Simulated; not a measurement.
# PbSe: a relaxation, part 2 of 3

Aim: relax the cell and atoms of PbSe.

DFT PBE, scalar-relativistic, plane waves, PAW. The steps go on from the part before.

## 3. The relaxation

Input file input.yaml:

```yaml
crystal:
  lattice:
    - [13.219818, 0.0, 0.0]
    - [0.0, 4.456451, 0.0]
    - [0.0, 0.0, 4.415184]
  atoms:
    - { symbol: Pb, position: [0.859581, 0.75, 0.910286] }
    - { symbol: Pb, position: [0.359581, 0.75, 0.589714] }
    - { symbol: Pb, position: [0.140419, 0.25, 0.089714] }
    - { symbol: Pb, position: [0.640419, 0.25, 0.410286] }
    - { symbol: Se, position: [0.642306, 0.75, 0.951754] }
    - { symbol: Se, position: [0.142306, 0.75, 0.548246] }
    - { symbol: Se, position: [0.357694, 0.25, 0.048246] }
    - { symbol: Se, position: [0.857694, 0.25, 0.451754] }
basis:
  ecutwfc: 420
kpoints:
  mp_grid: { grid: [2, 6, 6] }
hamiltonian:
  xc: pbe
scf:
  occupations: { method: gaussian, width: 0.02 }
output:
  forces: true
  stress: true
  eigenvalues: true
relax:
  adjacent_minimum: "off"
  f_tol: 0.005
  max_steps: 80
  cell: { stress_tol: 0.05 }
```

The run is started by

```sh
$ dft run input.yaml --threads 4 --pin off --max-ram 9216MiB --backend cpu --events-out ev --progress --plain --runs-dir out
```

The program printed:

```text
Warning: RAYON_NUM_THREADS=4 ignored (pool sized by the plan → 4); use --threads N
Engine: dft, x86_64-unknown-linux-gnu
Pseudopotentials: kind: paw
Pseudopotential: Pb, paw, valence charge 14, recommended cutoff 420 eV (normal), Pb.paw
Pseudopotential: Se, paw, valence charge 16, recommended cutoff 420 eV (normal), Se.paw
Functional definition: PBE
  parameter kappa = 0.804
  parameter beta = 0.06672455060314922
  exchange = pbe_x(kappa = kappa, mu = beta*pi^2/3)
  correlation = pbe_c(beta = beta)
Crystal: 8 atoms, lattice volume = 260.114 Å³
Basis set: ecut = 420 eV, 5141 PW (Γ), exchange–correlation on 180×60×60 points (8 copies of the dense FFT grid, shifted against one another)
Bands: 72, of which v1, the nominal top of the filled ones, is band 60 counted from 1 (59 counted from 0)
Symmetry: 8 space group operations
Space group: Pnma (ITA 62), of the structure as read, at distance tolerance 6.4e-5 Å
k-points: 32 of 72
Non-local potential: Pb, projectors of the file, l = 0: 2, l = 1: 2, l = 2: 2, l = 3: 2
Non-local potential: Se, projectors of the file, l = 0: 2, l = 1: 2, l = 2: 3, l = 3: 1
PAW form: soft (Blöchl's): semilocal exchange-correlation on the pseudo side does not see the compensation charge
PAW one-centre angular grid: Pb, 590 points (default); XC on 64 Gauss nodes
PAW one-centre angular grid: Se, 590 points (default); XC on 64 Gauss nodes
Initial density: superposition of atomic densities (neutral atoms: chi_scale 0, normalization atom), corrected by the library's trained network
Initial wavefunctions: pseudopotential atomic-orbital guess
Functional: x = pbe(κ = 0.804, μ = 0.2195149727645171), c = pbe(β = 0.06672455060314922)
SCF iter   1: F=—  HF=-69506.079686 eV  |F-HF|=—  |Δ(HF+E_count)|=         —  Δρ=1.20e-3  dr2=1.02e-2  ethr=1.77e-3  ⟨swp⟩=6.2  Hψ=8554  notcnv=0  defer=2
preconditioner: auto → Resta (q_TF=auto, 2.398 Å⁻¹)  ε∞=3.1  [insulator: Δε(μ)=1.351 eV  Ē_g=14.213 eV  σ=0.020 eV  W_gap=1.00  n_scr=66 (ndim 8)  ℏωp=20.6 eV  f_vac=0.052  D(μ)=0.00/eV (n_scr^D=0)  ε∞_Penn≈3.1]
SCF iter   2: F=—  HF=-69506.074336 eV  |F-HF|=—  |Δ(HF+E_count)|=   5.35e-3  Δρ=6.74e-4  dr2=2.38e-3  ethr=8.50e-6  ⟨swp⟩=2.0  Hψ=4118  notcnv=0  defer=199
SCF iter   3: F=—  HF=-69506.074402 eV  |F-HF|=—  |Δ(HF+E_count)|=   6.55e-5  Δρ=2.25e-4  dr2=2.06e-4  ethr=1.99e-6  ⟨swp⟩=3.0  Hψ=3756  notcnv=0  defer=199
SCF iter   4: F=—  HF=-69506.074444 eV  |F-HF|=—  |Δ(HF+E_count)|=   4.18e-5  Δρ=9.11e-5  dr2=3.06e-5  ethr=1.71e-7  ⟨swp⟩=3.0  Hψ=4022  notcnv=0  defer=199
SCF iter   5: F=—  HF=-69506.074533 eV  |F-HF|=—  |Δ(HF+E_count)|=   8.90e-5  Δρ=2.65e-5  dr2=2.68e-6  ethr=2.55e-8  ⟨swp⟩=2.1  Hψ=3349  notcnv=0  defer=199
SCF iter   6: F=—  HF=-69506.074533 eV  |F-HF|=—  |Δ(HF+E_count)|=   7.34e-7  Δρ=1.11e-5  dr2=4.01e-7  ethr=2.24e-9  ⟨swp⟩=2.0  Hψ=4025  notcnv=0  defer=199
SCF iter   7: F=-69506.074534 eV  HF=-69506.074534 eV  |F-HF|=5.63e-8  |Δ(HF+E_count)|=   6.61e-7  Δρ=3.03e-6  dr2=2.88e-8  ethr=8.33e-11  ⟨swp⟩=9.4  Hψ=11121  notcnv=0
SCF 1 converged in 7 iterations: F = -69506.074534 eV  dr2 = 2.88e-8
relax step   1: F+E_penalty+E_count = -69506.07453402 eV  Δ(F+E_penalty+E_count) = +0.000e0 eV  max|allowed force component| = 8.643e-2 eV/Å  Δτ_max = 0.0000 Å  P = -0.748 GPa  Ω = 260.114 Å³  (7 SCF iters, dr2 threshold 1.00e-7 eV, accepted)
Crystal: 8 atoms, lattice volume = 249.291 Å³
Basis set: ecut = 420 eV, 4911 PW (Γ), exchange–correlation on 180×60×60 points (8 copies of the dense FFT grid, shifted against one another)
Initial density: handed on by an earlier stage of this run
Initial wavefunctions: those handed on with the density
iter 1 solved again at ethr=6.96e-5 eV; its pass at ethr=3.10e-3 eV (dr2=8.35e-2 eV) is discarded
SCF iter   1: F=—  HF=-69506.164878 eV  |F-HF|=—  |Δ(HF+E_count)|=         —  Δρ=6.83e-3  dr2=8.37e-2  ethr=6.96e-5  ⟨swp⟩=2.7  Hψ=11212  notcnv=0
preconditioner: auto → Resta (q_TF=auto, 2.415 Å⁻¹)  ε∞=3.2  [insulator: Δε(μ)=1.290 eV  Ē_g=14.317 eV  σ=0.020 eV  W_gap=1.00  n_scr=56 (ndim 8)  ℏωp=21.0 eV  f_vac=0.035  D(μ)=0.00/eV (n_scr^D=0)  ε∞_Penn≈3.2]
SCF iter   2: F=—  HF=-69506.158908 eV  |F-HF|=—  |Δ(HF+E_count)|=   5.97e-3  Δρ=3.77e-3  dr2=2.93e-2  ethr=6.96e-5  ⟨swp⟩=2.2  Hψ=2695  notcnv=0
SCF iter   3: F=—  HF=-69506.159472 eV  |F-HF|=—  |Δ(HF+E_count)|=   5.63e-4  Δρ=4.24e-4  dr2=3.85e-4  ethr=2.44e-5  ⟨swp⟩=2.9  Hψ=3263  notcnv=0
SCF iter   4: F=—  HF=-69506.159880 eV  |F-HF|=—  |Δ(HF+E_count)|=   4.09e-4  Δρ=1.57e-4  dr2=7.65e-5  ethr=3.21e-7  ⟨swp⟩=2.0  Hψ=4224  notcnv=0
SCF iter   5: F=—  HF=-69506.159854 eV  |F-HF|=—  |Δ(HF+E_count)|=   2.65e-5  Δρ=7.50e-5  dr2=9.88e-6  ethr=6.37e-8  ⟨swp⟩=2.0  Hψ=4224  notcnv=0
SCF iter   6: F=-69506.159870 eV  HF=-69506.159870 eV  |F-HF|=4.30e-7  |Δ(HF+E_count)|=   1.62e-5  Δρ=1.34e-5  dr2=5.08e-7  ethr=6.67e-10  ⟨swp⟩=4.2  Hψ=10633  notcnv=0
SCF 2 converged in 6 iterations: F = -69506.159870 eV  dr2 = 5.08e-7
relax step   2: F+E_penalty+E_count = -69506.15987044 eV  Δ(F+E_penalty+E_count) = -8.534e-2 eV  max|allowed force component| = 1.459e-1 eV/Å  Δτ_max = 0.1937 Å  P = +0.373 GPa  Ω = 249.291 Å³  energy of the carried Pulay correction = +1.032e-3 eV  (6 SCF iters, dr2 threshold 8.00e-7 eV, accepted)
Crystal: 8 atoms, lattice volume = 241.984 Å³
Basis set: ecut = 420 eV, 4773 PW (Γ), exchange–correlation on 180×60×60 points (8 copies of the dense FFT grid, shifted against one another)
iter 1 solved again at ethr=7.22e-5 eV; its pass at ethr=3.10e-3 eV (dr2=8.66e-2 eV) is discarded
SCF iter   1: F=—  HF=-69506.241803 eV  |F-HF|=—  |Δ(HF+E_count)|=         —  Δρ=7.03e-3  dr2=8.80e-2  ethr=7.22e-5  ⟨swp⟩=2.6  Hψ=12527  notcnv=0
preconditioner: auto → Resta (q_TF=auto, 2.427 Å⁻¹)  ε∞=3.2  [insulator: Δε(μ)=1.046 eV  Ē_g=14.354 eV  σ=0.020 eV  W_gap=1.00  n_scr=56 (ndim 8)  ℏωp=21.4 eV  f_vac=0.026  D(μ)=0.00/eV (n_scr^D=0)  ε∞_Penn≈3.2]
SCF iter   2: F=—  HF=-69506.235583 eV  |F-HF|=—  |Δ(HF+E_count)|=   6.22e-3  Δρ=3.87e-3  dr2=3.05e-2  ethr=7.22e-5  ⟨swp⟩=2.8  Hψ=2826  notcnv=0
SCF iter   3: F=—  HF=-69506.236305 eV  |F-HF|=—  |Δ(HF+E_count)|=   7.22e-4  Δρ=4.28e-4  dr2=3.78e-4  ethr=2.54e-5  ⟨swp⟩=3.2  Hψ=3534  notcnv=0
SCF iter   4: F=—  HF=-69506.236627 eV  |F-HF|=—  |Δ(HF+E_count)|=   3.22e-4  Δρ=1.15e-4  dr2=2.13e-5  ethr=3.15e-7  ⟨swp⟩=2.1  Hψ=4200  notcnv=0
SCF iter   5: F=—  HF=-69506.236655 eV  |F-HF|=—  |Δ(HF+E_count)|=   2.82e-5  Δρ=3.64e-5  dr2=4.19e-6  ethr=1.78e-8  ⟨swp⟩=2.0  Hψ=4224  notcnv=0
SCF iter   6: F=-69506.236655 eV  HF=-69506.236655 eV  |F-HF|=4.11e-7  |Δ(HF+E_count)|=   4.14e-7  Δρ=1.27e-5  dr2=4.13e-7  ethr=6.67e-10  ⟨swp⟩=4.4  Hψ=11689  notcnv=0
SCF 3 converged in 6 iterations: F = -69506.236655 eV  dr2 = 4.13e-7
relax step   3: F+E_penalty+E_count = -69506.23665528 eV  Δ(F+E_penalty+E_count) = -7.678e-2 eV  max|allowed force component| = 1.831e-1 eV/Å  Δτ_max = 0.1938 Å  P = +0.698 GPa  Ω = 241.984 Å³  energy of the carried Pulay correction = +1.771e-3 eV  (6 SCF iters, dr2 threshold 8.00e-7 eV, accepted)
[... 12 lines left out ...]
relax step   4: F+E_penalty+E_count = -69506.28318208 eV  Δ(F+E_penalty+E_count) = -4.653e-2 eV  max|allowed force component| = 1.604e-1 eV/Å  Δτ_max = 0.1947 Å  P = -0.719 GPa  Ω = 244.772 Å³  energy of the carried Pulay correction = +1.485e-3 eV  (7 SCF iters, dr2 threshold 8.00e-7 eV, accepted)
[... 11 lines left out ...]
relax step   5: F+E_penalty+E_count = -69506.42356141 eV  Δ(F+E_penalty+E_count) = -1.404e-1 eV  max|allowed force component| = 1.300e-1 eV/Å  Δτ_max = 0.1949 Å  P = +0.325 GPa  Ω = 239.055 Å³  energy of the carried Pulay correction = +2.078e-3 eV  (6 SCF iters, dr2 threshold 8.00e-7 eV, accepted)
[... 11 lines left out ...]
relax step   6: F+E_penalty+E_count = -69506.46796967 eV  Δ(F+E_penalty+E_count) = -4.441e-2 eV  max|allowed force component| = 5.284e-2 eV/Å  Δτ_max = 0.1920 Å  P = -0.047 GPa  Ω = 241.019 Å³  energy of the carried Pulay correction = +1.872e-3 eV  (7 SCF iters, dr2 threshold 8.00e-7 eV, accepted)
[... 12 lines left out ...]
relax step   7: F+E_penalty+E_count = -69506.47558699 eV  Δ(F+E_penalty+E_count) = -7.617e-3 eV  max|allowed force component| = 3.130e-3 eV/Å  Δτ_max = 0.0575 Å  P = +0.002 GPa  Ω = 240.489 Å³  energy of the carried Pulay correction = +1.927e-3 eV  (6 SCF iters, dr2 threshold 1.75e-7 eV, accepted)
[... 13 lines left out ...]
relax step   8: F+E_penalty+E_count = -69506.47555956 eV  Δ(F+E_penalty+E_count) = +2.743e-5 eV  max|allowed force component| = 6.767e-3 eV/Å  Δτ_max = 0.0085 Å  P = -0.028 GPa  Ω = 240.643 Å³  energy of the carried Pulay correction = +1.911e-3 eV  (8 SCF iters, rejected (line search))
[... 12 lines left out ...]
relax step   9: F+E_penalty+E_count = -69506.47565398 eV  Δ(F+E_penalty+E_count) = -6.700e-5 eV  max|allowed force component| = 1.404e-3 eV/Å  Δτ_max = 0.0041 Å  P = +0.006 GPa  Ω = 240.469 Å³  energy of the carried Pulay correction = +1.929e-3 eV  (8 SCF iters, accepted)
Initial wavefunctions: pseudopotential atomic-orbital guess (no wavefunctions were taken with the density)
iter 1 solved again at ethr=1.28e-7 eV; its pass at ethr=3.10e-3 eV (dr2=1.54e-4 eV) is discarded
SCF iter   1: F=—  HF=-69506.473888 eV  |F-HF|=—  |Δ(HF+E_count)|=         —  Δρ=8.56e-5  dr2=3.12e-6  ethr=1.28e-7  ⟨swp⟩=3.1  Hψ=15370  notcnv=0
preconditioner: auto → Resta (q_TF=auto, 2.430 Å⁻¹)  ε∞=3.2  [insulator: Δε(μ)=0.433 eV  Ē_g=14.345 eV  σ=0.020 eV  W_gap=1.00  n_scr=56 (ndim 8)  ℏωp=21.4 eV  f_vac=0.028  D(μ)=0.00/eV (n_scr^D=0)  ε∞_Penn≈3.2]
SCF iter   2: F=—  HF=-69506.473984 eV  |F-HF|=—  |Δ(HF+E_count)|=   9.56e-5  Δρ=4.35e-5  dr2=7.53e-7  ethr=2.60e-9  ⟨swp⟩=2.0  Hψ=4182  notcnv=0
SCF iter   3: F=—  HF=-69506.473985 eV  |F-HF|=—  |Δ(HF+E_count)|=   1.12e-6  Δρ=9.27e-6  dr2=5.05e-8  ethr=6.28e-10  ⟨swp⟩=2.0  Hψ=3584  notcnv=0
SCF iter   4: F=—  HF=-69506.473985 eV  |F-HF|=—  |Δ(HF+E_count)|=   4.43e-8  Δρ=1.91e-6  dr2=2.75e-9  ethr=4.21e-11  ⟨swp⟩=2.0  Hψ=4224  notcnv=0
SCF iter   5: F=-69506.473985 eV  HF=-69506.473985 eV  |F-HF|=1.46e-11  |Δ(HF+E_count)|=   1.25e-9  Δρ=1.49e-7  dr2=2.03e-11  ethr=1.00e-12  ⟨swp⟩=3.3  Hψ=10720  notcnv=0
SCF 10 converged in 5 iterations: F = -69506.473985 eV  dr2 = 2.03e-11
relax step  10: F+E_penalty+E_count = -69506.47398530 eV  Δ(F+E_penalty+E_count) = +1.669e-3 eV  max|allowed force component| = 1.405e-3 eV/Å  Δτ_max = 0.0000 Å  P = +0.001 GPa  Ω = 240.469 Å³  stress off target by 9.58e-3 GPa  SCF on the basis re-selected at this cell (its energy is not comparable with the rows above)  (5 SCF iters)
basis re-selected at this cell: Δ(F+E_penalty+E_count) = +1.669e-3 eV, ΔP = -0.004 GPa vs the last step (what re-selecting the basis moved, of the pressure what is left beyond the Pulay correction that the steps carried, after the strain that the cell walked since its last selection, with what the two solves' SCF thresholds leave and, on support functions, any second-order correction that the steps lacked; it is no measure of the basis error at this ecutwfc). This SCF's stress stands 9.58e-3 GPa from its target on what of the cell is left free (relax.cell.stress_tol is 5.00e-2 GPa) and its largest allowed force component is 1.40e-3 eV/Å (relax.f_tol is 5.00e-3 eV/Å): within both
SCF converged after 5 iterations
Free energy (F): -69506.473985 eV
Harris-Foulkes:  -69506.473985 eV  (|F-HF|=1.46e-11)
Internal energy: -69506.473985 eV  (E = F + TS)
E sigma→0 (E₀):  -69506.473985 eV
Fermi energy:    8.462952 eV
--- Per-component energies (eV) ---
  E_band       = -1771.726942
  E_kinetic    = 1619.610021
  E_local      = -14411.898500  (includes V_loc(G=0)·N_el)
  E_nonlocal   = -983.698392
  E_hartree    = 6687.474773
  E_xc         = -1300.972493
  E_vxc        = -922.970837  (∫ρ·V_xc dr)
  E_paw        = -49258.542475  (= ΣΔE_a)
  E_vpaw       = -447.717204  (= ΣTr[D̂ρ^β])
  E_aug_tail   = -0.002131  (compensation charges beyond the density's cutoff)
  E_ewald      = -11858.444789
  E_smearing   = -0.000000  (= −TS)
  E_closure    = 0.000000  (closes the sum)
  Σ components = -69506.473985   (vs F -69506.473985, Δ=0.00e0)
--- Forces (eV/Å), atoms counted from 1 ---
  atom   1  Pb    -0.00049528     0.00000000     0.00140486
  atom   2  Pb    -0.00049528    -0.00000000    -0.00140486
  atom   3  Pb     0.00049528    -0.00000000    -0.00140486
  atom   4  Pb     0.00049528     0.00000000     0.00140486
  atom   5  Se    -0.00009271    -0.00000000     0.00051449
  atom   6  Se    -0.00009271     0.00000000    -0.00051449
  atom   7  Se     0.00009271     0.00000000    -0.00051449
  atom   8  Se     0.00009271    -0.00000000     0.00051449
  max |Σ_I F_I| component: 5.42e-19 eV/Å
--- Stress (GPa, compression-positive) ---
       -0.003788       0.000000      -0.000000
        0.000000       0.009580      -0.000000
       -0.000000      -0.000000      -0.001431
  P = ⅓ Tr σ = 0.0015 GPa (0.015 kbar)
--- Band table (eV; the first three rows and the last of 32) ---
  k-point 0: bands = ["-38.7611", "-38.7611", "-38.7611", "-38.7611", "-38.7597", "-38.7597", "-38.7597", "-38.7597", "-38.7591", "-38.7591", "-38.7591", "-38.7591", "-38.7581", "-38.7580", "-38.7580", "-38.7580", "-38.7580", "-38.7580", "-38.7580", "-38.7579", "-8.5903", "-8.5300", "-8.5298", "-8.5092", "-8.5020", "-8.5020", "-8.4976", "-8.4975", "-8.4948", "-8.4929", "-8.4885", "-8.4807", "-8.4807", "-8.4798", "-8.4797", "-8.4797", "-8.4797", "-8.4729", "-8.4609", "-8.4609", "-4.9315", "-4.3896", "-4.3888", "-3.6836", "0.9908", "1.0001", "1.0003", "1.9075", "3.6843", "5.3343", "5.3372", "5.9199", "5.9206", "5.9226", "5.9234", "6.5938", "6.5962", "6.6277", "6.7692", "6.7699", "10.6501", "10.6510", "12.1792", "12.8244", "12.9105", "12.9107", "12.9719", "12.9722", "12.9724", "12.9727", "13.0052", "13.0058"]
  k-point 1: bands = ["-38.7611", "-38.7611", "-38.7611", "-38.7611", "-38.7597", "-38.7597", "-38.7597", "-38.7597", "-38.7591", "-38.7591", "-38.7591", "-38.7591", "-38.7581", "-38.7580", "-38.7580", "-38.7580", "-38.7580", "-38.7580", "-38.7580", "-38.7580", "-8.5778", "-8.5243", "-8.5242", "-8.5028", "-8.4974", "-8.4972", "-8.4972", "-8.4957", "-8.4949", "-8.4923", "-8.4919", "-8.4919", "-8.4878", "-8.4806", "-8.4806", "-8.4789", "-8.4732", "-8.4732", "-8.4657", "-8.4632", "-4.8029", "-4.3005", "-4.2998", "-3.6738", "0.6677", "0.6679", "0.6794", "1.5260", "3.8592", "5.5558", "5.6984", "6.1231", "6.1238", "6.1423", "6.1424", "6.4268", "6.7540", "6.9766", "7.0176", "7.0177", "10.2855", "10.2865", "11.5951", "11.9354", "11.9356", "11.9756", "12.1460", "12.1460", "12.1796", "12.6270", "12.9331", "13.5687"]
  k-point 2: bands = ["-38.7611", "-38.7611", "-38.7611", "-38.7611", "-38.7597", "-38.7597", "-38.7597", "-38.7597", "-38.7591", "-38.7591", "-38.7591", "-38.7591", "-38.7581", "-38.7581", "-38.7581", "-38.7580", "-38.7580", "-38.7580", "-38.7580", "-38.7580", "-8.5495", "-8.5158", "-8.5158", "-8.5044", "-8.5044", "-8.5041", "-8.4992", "-8.4953", "-8.4928", "-8.4928", "-8.4915", "-8.4878", "-8.4878", "-8.4772", "-8.4769", "-8.4746", "-8.4746", "-8.4699", "-8.4699", "-8.4695", "-4.4536", "-4.0964", "-4.0959", "-3.7339", "0.0427", "0.0429", "0.2146", "0.7754", "4.3559", "5.8547", "6.1533", "6.5514", "6.6301", "6.6306", "6.6359", "6.6365", "7.0486", "7.6478", "7.6485", "7.7490", "9.3949", "9.3958", "9.8919", "10.7012", "10.7039", "10.7046", "10.7737", "10.7740", "10.9463", "11.5214", "12.4235", "13.2376"]
  k-point 31: bands = ["-38.7611", "-38.7611", "-38.7611", "-38.7611", "-38.7597", "-38.7597", "-38.7597", "-38.7597", "-38.7590", "-38.7590", "-38.7590", "-38.7590", "-38.7581", "-38.7581", "-38.7581", "-38.7581", "-38.7580", "-38.7580", "-38.7580", "-38.7580", "-8.5756", "-8.5756", "-8.5756", "-8.5756", "-8.5051", "-8.5051", "-8.5051", "-8.5051", "-8.4827", "-8.4827", "-8.4827", "-8.4827", "-8.4689", "-8.4689", "-8.4689", "-8.4689", "-8.4571", "-8.4571", "-8.4571", "-8.4571", "-3.6526", "-3.6526", "-3.6526", "-3.6526", "0.6860", "0.6860", "0.6860", "0.6860", "3.8682", "3.8682", "3.8682", "3.8682", "5.0025", "5.0025", "5.0025", "5.0025", "6.2425", "6.2425", "6.2425", "6.2425", "11.9897", "11.9897", "11.9897", "11.9897", "12.5152", "12.5152", "12.5152", "12.5152", "13.8543", "13.8543", "13.8543", "13.8543"]
--- Relaxed structure (9 steps of the walk, 8 accepted, 1 SCFs on fresh bases) ---
  F+E_penalty+E_count = -69506.47398530 eV   max|allowed force component| = 1.405e-3 eV/Å   (the final SCF, on the basis selected at the relaxed cell)
  cell:  # Å, volume = 240.4691 Å³
    - [12.469580501941085, 3.7891478882406137e-33, 4.3873691173603535e-33]
    - [-2.016625266368373e-34, 4.39072049379047, 5.243723160916828e-33]
    - [1.465303223468247e-33, 5.1951659741146944e-33, 4.392094105810445]
  atoms:
    - { symbol: Pb, position: [0.8750325507545379, 0.7500000000000001, 0.7493923944722666] }
    - { symbol: Pb, position: [0.37503255075453806, 0.7500000000000001, 0.7506076055277334] }
    - { symbol: Pb, position: [0.12496744924546203, 0.25, 0.2506076055277334] }
    - { symbol: Pb, position: [0.6249674492454622, 0.25, 0.24939239447226655] }
    - { symbol: Se, position: [0.6250004371504783, 0.7500000000000001, 0.7496416908321367] }
    - { symbol: Se, position: [0.12500043715047823, 0.7500000000000001, 0.7503583091678633] }
    - { symbol: Se, position: [0.37499956284952174, 0.25, 0.25035830916786334] }
    - { symbol: Se, position: [0.8749995628495216, 0.25, 0.24964169083213664] }
```

It took 70 s on 4 threads of AMD EPYC 7R43 (Zen 3), shared host; peak memory 1.1 GiB.

Relaxation path:

| step | E - E(step 1) (eV/cell) | largest force component (eV/Å) | pressure (GPa) | volume (Å³) |
| --- | --- | --- | --- | --- |
| 1 | 0.0000 | 0.0864 | -0.75 | 260.11 |
| 2 | -0.0853 | 0.1459 | 0.37 | 249.29 |
| 3 | -0.1621 | 0.1831 | 0.70 | 241.98 |
| 4 | -0.2086 | 0.1604 | -0.72 | 244.77 |
| 5 | -0.3490 | 0.1300 | 0.32 | 239.05 |
| 6 | -0.3934 | 0.0528 | -0.05 | 241.02 |
| 7 | -0.4011 | 0.0031 | 0.00 | 240.49 |
| 8 | -0.4010 | 0.0068 | -0.03 | 240.64 |
| 9 | -0.4011 | 0.0014 | 0.01 | 240.47 |
| 10 | -0.3995 | 0.0014 | 0.00 | 240.47 |

Step 1 is the start. Step 10 repeats the geometry before it on a plane-wave basis chosen anew for that cell, so its energy need not be comparable with the rows above. Step 8 was tried and not accepted.

|  | before | after | change |
| --- | --- | --- | --- |
| a (Å) | 13.220 | 12.470 | -5.7 % |
| b (Å) | 4.456 | 4.391 | -1.5 % |
| c (Å) | 4.415 | 4.392 | -0.5 % |
| volume (Å³/atom) | 32.51 | 30.06 | -7.6 % |
| shortest distance (Å) | 2.878 | 3.104 | +7.9 % |
| space group (0.01 Å) | Pnma | I4/mmm | changed |

The run keeps the 8 symmetry operations of the start, so it could not have lowered the symmetry.

## 4. Changing settings: ecutwfc 44.1 Ry, xc_grid 4

Input file input.yaml:

```yaml
crystal:
  lattice:
    - [12.4695805019, 0.0, 0.0]
    - [0.0, 4.3907204938, 0.0]
    - [0.0, 0.0, 4.3920941058]
  atoms:
    - { symbol: Pb, position: [0.8750325508, 0.75, 0.7493923945] }
    - { symbol: Pb, position: [0.3750325508, 0.75, 0.7506076055] }
    - { symbol: Pb, position: [0.1249674492, 0.25, 0.2506076055] }
    - { symbol: Pb, position: [0.6249674492, 0.25, 0.2493923945] }
    - { symbol: Se, position: [0.6250004372, 0.75, 0.7496416908] }
    - { symbol: Se, position: [0.1250004372, 0.75, 0.7503583092] }
    - { symbol: Se, position: [0.3749995628, 0.25, 0.2503583092] }
    - { symbol: Se, position: [0.8749995628, 0.25, 0.2496416908] }
basis:
  ecutwfc: "44.1 Ry"
  xc_grid: 4
kpoints:
  mp_grid: { grid: [2, 6, 6] }
hamiltonian:
  xc: pbe
scf:
  occupations: { method: gaussian, width: 0.02 }
output:
  forces: true
  eigenvalues: true
  stress: true
```

The run is started by

```sh
$ dft run input.yaml --threads 4 --pin off --max-ram 9216MiB --backend cpu --events-out ev --progress --plain --runs-dir out
```

The program printed, shortened:

```text
Warning: RAYON_NUM_THREADS=4 ignored (pool sized by the plan → 4); use --threads N
[...]
[... 4 set-up lines as earlier in the session ...]
[...]
Crystal: 8 atoms, lattice volume = 240.469 Å³
[...]
  atom   5  Se    -0.00009298     0.00000000     0.00051516
  atom   6  Se    -0.00009298     0.00000000    -0.00051516
  atom   7  Se     0.00009298     0.00000000    -0.00051516
  atom   8  Se     0.00009298     0.00000000     0.00051516
[...]
--- Stress (GPa, compression-positive) ---
       -0.004780       0.000000       0.000000
        0.000000       0.008586       0.000000
        0.000000       0.000000      -0.002433
  P = ⅓ Tr σ = 0.0005 GPa (0.005 kbar)
--- Band table (eV; the first three rows and the last of 32) ---
[...]
```

It took 9.8 s on 4 threads of AMD EPYC 7R43 (Zen 3), shared host; peak memory 1.6 GiB.

| run | ending | energy change | pressure (GPa) | gap (eV) | force (eV/Å) | cycles | time |
| --- | --- | --- | --- | --- | --- | --- | --- |
| step 3 | converged | 0 | 0.0 | 0.43 | 0.00 | - | 70 s |
| variant | converged | -0.6 meV/atom | 0.0 | 0.43 | 0.00 | 7 | 9.8 s |

Changing the cutoff and numerical grids moves the energy by -0.6 meV/atom.

(Part 2 of 3 ends here.)
